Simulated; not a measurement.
# C7H9N: a spread of methods and bases, part 2 of 2

Gaussian basis; the settings change from run to run.

## 7. B2GP-PLYP/aug-pcseg-2

in.yaml

```yaml
crystal:
  periodic: [false, false, false]
  atoms:
    - {symbol: C, position_ang: [1.450940, -2.265012, 0.286426]}
    - {symbol: C, position_ang: [0.647899, -1.009560, 0.128264]}
    - {symbol: C, position_ang: [0.778027, -0.202619, -0.997308]}
    - {symbol: C, position_ang: [0.018335, 0.941732, -1.164959]}
    - {symbol: C, position_ang: [-0.909555, 1.326787, -0.197947]}
    - {symbol: N, position_ang: [-1.714419, 2.443153, -0.384510]}
    - {symbol: C, position_ang: [-1.044413, 0.526647, 0.936041]}
    - {symbol: C, position_ang: [-0.277321, -0.614821, 1.089065]}
    - {symbol: H, position_ang: [1.633825, -2.490345, 1.339212]}
    - {symbol: H, position_ang: [2.418793, -2.183754, -0.212811]}
    - {symbol: H, position_ang: [0.933448, -3.127852, -0.145750]}
    - {symbol: H, position_ang: [1.495858, -0.473313, -1.765598]}
    - {symbol: H, position_ang: [0.144642, 1.547897, -2.056628]}
    - {symbol: H, position_ang: [-1.337156, 3.140316, -1.005439]}
    - {symbol: H, position_ang: [-2.079078, 2.850509, 0.461066]}
    - {symbol: H, position_ang: [-1.758207, 0.804678, 1.705236]}
    - {symbol: H, position_ang: [-0.401630, -1.214442, 1.985629]}
basis:
  gaussian: {orbitals: aug-pcseg-2}
hamiltonian: {xc: {name: B2GP-PLYP}}
output: {forces: true}
```

Command:

```bash
$ dft run in.yaml --threads 2 --pin off --events-out ev --progress --plain --max-ram 32768MiB --backend cuda --devices 0, --max-vram 18GiB
```

Standard output, cut to the lines that bear on the results:

```text
Functional definition: B2GP-PLYP
  name "B2GP-PLYP"
  cite "Karton, Tarnopolsky, Lamère, Schatz & Martin, J. Phys. Chem. A 112, 12868 (2008) doi:10.1021/jp801805p"
  cite "Becke, Phys. Rev. A 38, 3098 (1988) doi:10.1103/PhysRevA.38.3098"
  cite "Lee, Yang & Parr, Phys. Rev. B 37, 785 (1988) doi:10.1103/PhysRevB.37.785"
[...]
3451 factors; integrals over basis functions are off by at most 1.0e-3 eV
[...]
mean field -8874.37777329 eV, -326.1273678992 hartree, gradient 1.8e-6 eV, S^2 0.000000; 0 other end points of the search recorded, 4 dependent functions left out
8 core orbitals not correlated: weight in the atoms' cores, before any rotation towards them, 1.000 or more for the frozen orbitals, at most 0.000 for the correlated occupied ones
reference -8874.37795633 eV, -326.1273746258 hartree; 21, 21 occupied and 542, 542 virtual orbitals, 3451 factors
[...]
Atom 7 at    -0.277321    -0.614821     1.089065 Å, force    -0.006898    -0.197234     0.237073 eV/Å
Atom 8 at     1.633825    -2.490345     1.339212 Å, force    -0.024816     0.039226    -0.164856 eV/Å
Atom 9 at     2.418793    -2.183754    -0.212811 Å, force    -0.149845    -0.009664     0.082369 eV/Å
Atom 10 at     0.933448    -3.127852    -0.145750 Å, force     0.084226     0.145291     0.071283 eV/Å
Atom 11 at     1.495858    -0.473313    -1.765598 Å, force    -0.116657     0.048240     0.123591 eV/Å
Atom 12 at     0.144642     1.547897    -2.056628 Å, force    -0.024379    -0.096024     0.143086 eV/Å
Atom 13 at    -1.337156     3.140316    -1.005439 Å, force    -0.063141    -0.070656     0.095067 eV/Å
Atom 14 at    -2.079078     2.850509     0.461066 Å, force     0.047071    -0.027656    -0.122568 eV/Å
Atom 15 at    -1.758207     0.804678     1.705236 Å, force     0.111876    -0.042816    -0.126285 eV/Å
Atom 16 at    -0.401630    -1.214442     1.985629 Å, force     0.018585     0.101038    -0.143690 eV/Å
Dipole moment:     0.039757     0.248277     0.069178 e Å
```

It took 14 s on 1 × H100 (card shared with other runs) with 2 threads of AMD EPYC 7R13, shared host; peak host memory 5.8 GiB.

Largest force 0.343 eV/Å, dipole 1.25 D.

## 8. revPBE/6-31++G**

Set apart from the defaults: coordinates scaled by 1.05, D3(BJ) with three-body dispersion, the search for lower states set to off.

in.yaml

```yaml
crystal:
  periodic: [false, false, false]
  atoms:
    - {symbol: C, position_ang: [1.523488, -2.378262, 0.300748]}
    - {symbol: C, position_ang: [0.680294, -1.060038, 0.134678]}
    - {symbol: C, position_ang: [0.816928, -0.212750, -1.047174]}
    - {symbol: C, position_ang: [0.019252, 0.988819, -1.223207]}
    - {symbol: C, position_ang: [-0.955033, 1.393126, -0.207845]}
    - {symbol: N, position_ang: [-1.800140, 2.565311, -0.403736]}
    - {symbol: C, position_ang: [-1.096634, 0.552979, 0.982843]}
    - {symbol: C, position_ang: [-0.291187, -0.645562, 1.143518]}
    - {symbol: H, position_ang: [1.715517, -2.614862, 1.406173]}
    - {symbol: H, position_ang: [2.539733, -2.292941, -0.223451]}
    - {symbol: H, position_ang: [0.980120, -3.284245, -0.153037]}
    - {symbol: H, position_ang: [1.570650, -0.496979, -1.853878]}
    - {symbol: H, position_ang: [0.151874, 1.625292, -2.159460]}
    - {symbol: H, position_ang: [-1.404014, 3.297332, -1.055711]}
    - {symbol: H, position_ang: [-2.183032, 2.993034, 0.484120]}
    - {symbol: H, position_ang: [-1.846117, 0.844912, 1.790497]}
    - {symbol: H, position_ang: [-0.421711, -1.275165, 2.084911]}
basis:
  gaussian: {orbitals: "6-31++G**"}
hamiltonian: {xc: {name: revPBE}, dispersion: d3bjatm}
scf: {lower_state_search: off}
output: {forces: true}
```

Command:

```bash
$ dft run in.yaml --threads 2 --pin off --events-out ev --progress --plain --max-ram 32768MiB --backend cpu
```

Standard output, cut to the lines that bear on the results:

```text
Functional definition: revPBE
  name "revPBE"
  cite "Zhang & Yang, Phys. Rev. Lett. 80, 890 (1998) doi:10.1103/PhysRevLett.80.890"
  cite "Perdew, Burke & Ernzerhof, Phys. Rev. Lett. 77, 3865 (1996) doi:10.1103/PhysRevLett.77.3865"
[...]
2092 factors; their error is unknown
[...]
mean field -8893.53061335 eV, -326.8312217889 hartree, gradient 6.8e-6 eV, S^2 0.000000; 0 other end points of the search recorded, 0 dependent functions left out
[...]
reference -8893.53074786 eV, -326.8312267324 hartree; 29, 29 occupied and 177, 177 virtual orbitals, 2092 factors
Total energy: -8894.61857092 eV, -326.8712034925 hartree
Atom 0 at     1.523488    -2.378262     0.300748 Å, force    -0.034152     0.037852    -0.009808 eV/Å
Atom 1 at     0.680294    -1.060038     0.134678 Å, force    -0.387180     0.564585    -0.084376 eV/Å
[...]
Atom 9 at     2.539733    -2.292941    -0.223451 Å, force    -1.141698    -0.041456     0.569771 eV/Å
Atom 10 at     0.980120    -3.284245    -0.153037 Å, force     0.558998     1.023394     0.484866 eV/Å
Atom 11 at     1.570650    -0.496979    -1.853878 Å, force    -0.896362     0.344559     0.950087 eV/Å
Atom 12 at     0.151874     1.625292    -2.159460 Å, force    -0.148855    -0.752702     1.105869 eV/Å
Atom 13 at    -1.404014     3.297332    -1.055711 Å, force    -0.439120    -1.036780     1.004815 eV/Å
Atom 14 at    -2.183032     2.993034     0.484120 Å, force     0.679703    -0.599813    -1.206514 eV/Å
Atom 15 at    -1.846117     0.844912     1.790497 Å, force     0.890109    -0.346894    -0.948162 eV/Å
Atom 16 at    -0.421711    -1.275165     2.084911 Å, force     0.146989     0.752080    -1.112510 eV/Å
Dipole moment:     0.038031     0.270653     0.072726 e Å
Checks for a lower state left out: stability, starts, cluster_reference, orbital_swaps, neighbouring_geometries, increment
```

It took 3.4 s on 2 threads of AMD EPYC 7R13, shared host; peak memory 0.33 GiB.

Largest force 1.509 eV/Å, dipole 1.36 D.

## 9. B97/x2c-TZVPPall

Options: multiplicity 3, a grid of angular degree 11.

in.yaml

```yaml
crystal:
  periodic: [false, false, false]
  atoms:
    - {symbol: C, position_ang: [1.450940, -2.265012, 0.286426]}
    - {symbol: C, position_ang: [0.647899, -1.009560, 0.128264]}
    - {symbol: C, position_ang: [0.778027, -0.202619, -0.997308]}
    - {symbol: C, position_ang: [0.018335, 0.941732, -1.164959]}
    - {symbol: C, position_ang: [-0.909555, 1.326787, -0.197947]}
    - {symbol: N, position_ang: [-1.714419, 2.443153, -0.384510]}
    - {symbol: C, position_ang: [-1.044413, 0.526647, 0.936041]}
    - {symbol: C, position_ang: [-0.277321, -0.614821, 1.089065]}
    - {symbol: H, position_ang: [1.633825, -2.490345, 1.339212]}
    - {symbol: H, position_ang: [2.418793, -2.183754, -0.212811]}
    - {symbol: H, position_ang: [0.933448, -3.127852, -0.145750]}
    - {symbol: H, position_ang: [1.495858, -0.473313, -1.765598]}
    - {symbol: H, position_ang: [0.144642, 1.547897, -2.056628]}
    - {symbol: H, position_ang: [-1.337156, 3.140316, -1.005439]}
    - {symbol: H, position_ang: [-2.079078, 2.850509, 0.461066]}
    - {symbol: H, position_ang: [-1.758207, 0.804678, 1.705236]}
    - {symbol: H, position_ang: [-0.401630, -1.214442, 1.985629]}
basis:
  gaussian: {orbitals: x2c-TZVPPall, final_grid: {core_spheres: 5, valence_spheres: 4, degree: 11}}
magnetization: {spin_polarized: true, initial_magnetization: 2}
hamiltonian: {xc: {name: B97}}
output: {forces: true}
```

Command:

```bash
$ dft run in.yaml --threads 2 --pin off --events-out ev --progress --plain --max-ram 32768MiB --backend cuda --devices 0, --max-vram 18GiB
```

Standard output, cut to the lines that bear on the results:

```text
Functional definition: B97
  name "B97"
  cite "Becke, J. Chem. Phys. 107, 8554 (1997) doi:10.1063/1.475007"
[...]
      + integral(e_c_pw_opposite_spin*poly(b97_u_opposite, cos0, cos1, cos2))
1946 factors; their error is unknown
[...]
mean field -8896.10361417 eV, -326.9257778252 hartree, gradient 7.1e-6 eV, S^2 2.018314; 5 other end points of the search recorded, 0 dependent functions left out
[...]
reference -8896.10362813 eV, -326.9257783383 hartree; 30, 28 occupied and 344, 346 virtual orbitals, 1946 factors
Total energy: -8896.10362813 eV, -326.9257783383 hartree
Relativity: scalar
Atom 0 at     1.450940    -2.265012     0.286426 Å, force     0.123331     0.351443     0.056664 eV/Å
Atom 1 at     0.647899    -1.009560     0.128264 Å, force     2.037392    -0.472467    -2.718870 eV/Å
[...]
Atom 7 at    -0.277321    -0.614821     1.089065 Å, force    -1.775109    -0.389132     3.056481 eV/Å
Atom 8 at     1.633825    -2.490345     1.339212 Å, force    -0.031886     0.011631     0.075356 eV/Å
Atom 9 at     2.418793    -2.183754    -0.212811 Å, force    -0.033636     0.000136    -0.061409 eV/Å
Atom 10 at     0.933448    -3.127852    -0.145750 Å, force    -0.179712    -0.173792    -0.017599 eV/Å
Atom 11 at     1.495858    -0.473313    -1.765598 Å, force     0.035312    -0.029479    -0.006778 eV/Å
Atom 12 at     0.144642     1.547897    -2.056628 Å, force    -0.016366     0.005107    -0.056669 eV/Å
Atom 13 at    -1.337156     3.140316    -1.005439 Å, force     0.031109     0.087156    -0.236020 eV/Å
Atom 14 at    -2.079078     2.850509     0.461066 Å, force    -0.238260    -0.087991     0.055699 eV/Å
Atom 15 at    -1.758207     0.804678     1.705236 Å, force    -0.062574     0.034536     0.029288 eV/Å
Atom 16 at    -0.401630    -1.214442     1.985629 Å, force     0.008999     0.001596     0.012524 eV/Å
Dipole moment:    -0.106092     0.457083    -0.011530 e Å
```

It took 20 s on 1 × H100 (card shared with other runs) with 2 threads of AMD EPYC 7R13, shared host; peak host memory 1 GiB.

Largest force 4.036 eV/Å, dipole 2.25 D, ⟨S²⟩ 2.018.

## 10. wB97M-V/cc-pVTZ

Set apart from the defaults: charge -1, multiplicity 2, a grid of angular degree 23, finite nuclei.

in.yaml, as its differences from that of step 9:

```diff
@@ -21,5 +21,5 @@
 basis:
-  gaussian: {orbitals: x2c-TZVPPall, final_grid: {core_spheres: 5, valence_spheres: 4, degree: 11}}
-magnetization: {spin_polarized: true, initial_magnetization: 2}
-hamiltonian: {xc: {name: B97}}
-output: {forces: true}
+  gaussian: {orbitals: cc-pVTZ, final_grid: {core_spheres: 8, valence_spheres: 7, degree: 23}, nuclear_model: gaussian}
+total_charge: -1
+magnetization: {spin_polarized: true, initial_magnetization: 1}
+hamiltonian: {xc: {name: wB97M-V}}
```

Launched as before.

Standard output, cut to the lines that bear on the results:

```text
Functional definition: wB97M-V
  name "wB97M-V"
  cite "Mardirossian & Head-Gordon, J. Chem. Phys. 144, 214110 (2016) doi:10.1063/1.4952647"
  cite "Becke, J. Chem. Phys. 107, 8554 (1997) doi:10.1063/1.475007"
  cite "Vydrov & Van Voorhis, J. Chem. Phys. 133, 244103 (2010) doi:10.1063/1.3521275"
  # Of w^i u^j: cxij and so on, Table III.
[...]
  gx(w, u) = 1 - cx + cx01*u + cx10*w
  gss(w, u) = css00 + css04*u^4 + css10*w + css20*w^2 + css43*w^4*u^3
  gos(w, u) = cos00 + cos10*w + (cos20 + cos21*u)*w^2 + (cos60 + cos61*u)*w^6
[...]
      + integral(e_c_pw_mod_opposite_spin*gos(b97_w_opposite, b97_u_opposite)) + vv10(b, c)
1863 factors; their error is unknown
487 factors; integrals over basis functions are off by at most 7.3e-6 eV
[...]
mean field -8893.23579844 eV, -326.8203875409 hartree, gradient 2.5e-5 eV, S^2 0.761586; 6 other end points of the search recorded, 0 dependent functions left out
reference -8893.23583533 eV, -326.8203888967 hartree; 30, 29 occupied and 336, 337 virtual orbitals, 1863 factors
Total energy: -8893.23583533 eV, -326.8203888967 hartree
```

It took 11 s on 1 × H100 (card shared with other runs) with 2 threads of AMD EPYC 7R13, shared host; peak host memory 0.99 GiB.

⟨S²⟩ 0.762.

## 11. All runs side by side

| level | charge | multiplicity | geometry | functions | energy (eV) | time |
| --- | --- | --- | --- | --- | --- | --- |
| RPBE/ANO-RCC-VTZP | 0 | 1 | relaxed, point charge | 366 | -8903.968 | 13 s |
| SVWN5/def2-mTZVPP | 0 | 1 | shaken | 202 | -8802.984 | 4 s |
| PBE/aug-cc-pVDZ | 0 | 1 | relaxed | 265 | -8885.878 | 9.5 s |
| r2SCAN/pcseg-2 | 0 | 1 | relaxed | 366 | -8894.100 | 15 s |
| wB97X-V/def2-mTZVP | 0 | 1 | shaken | 179 | -8895.151 | 8.5 s |
| B2GP-PLYP/aug-pcseg-2 | 0 | 1 | relaxed | 575 | -8889.460 | 14 s |
| revPBE/6-31++G** | 0 | 1 | scaled | 206 | -8894.619 | 3.4 s |
| B97/x2c-TZVPPall | 0 | 3 | relaxed | 374 | -8896.104 | 20 s |
| wB97M-V/cc-pVTZ | -1 | 2 | relaxed | 366 | -8893.236 | 11 s |

## 12. Summary of results

This closing draws on all 2 parts.

| quantity | value |
| --- | --- |
| runs | 9 |
| quickest | revPBE/6-31++G**, 3.4 s |
| slowest | B97/x2c-TZVPPall, 20 s |
| spread of total energies, same state and geometry | 8.2 eV |
| dipole, same state and geometry | 1.25 to 1.39 D |

In words: B97/x2c-TZVPPall took 6 times as long as revPBE/6-31++G**. The jobs differ in tasks and options as well as level. Total energies at one charge and spin differ by 8 eV between levels, so only differences within one level mean anything. At the PBE0-D4/def2-TZVP geometry and in the same state, runs without warnings or point charges leave forces up to 0.55 eV/Å (PBE/aug-cc-pVDZ), against 39.6 eV/Å where the atoms were moved. At that geometry and state the dipole changes by 11 % between the lowest and highest value.
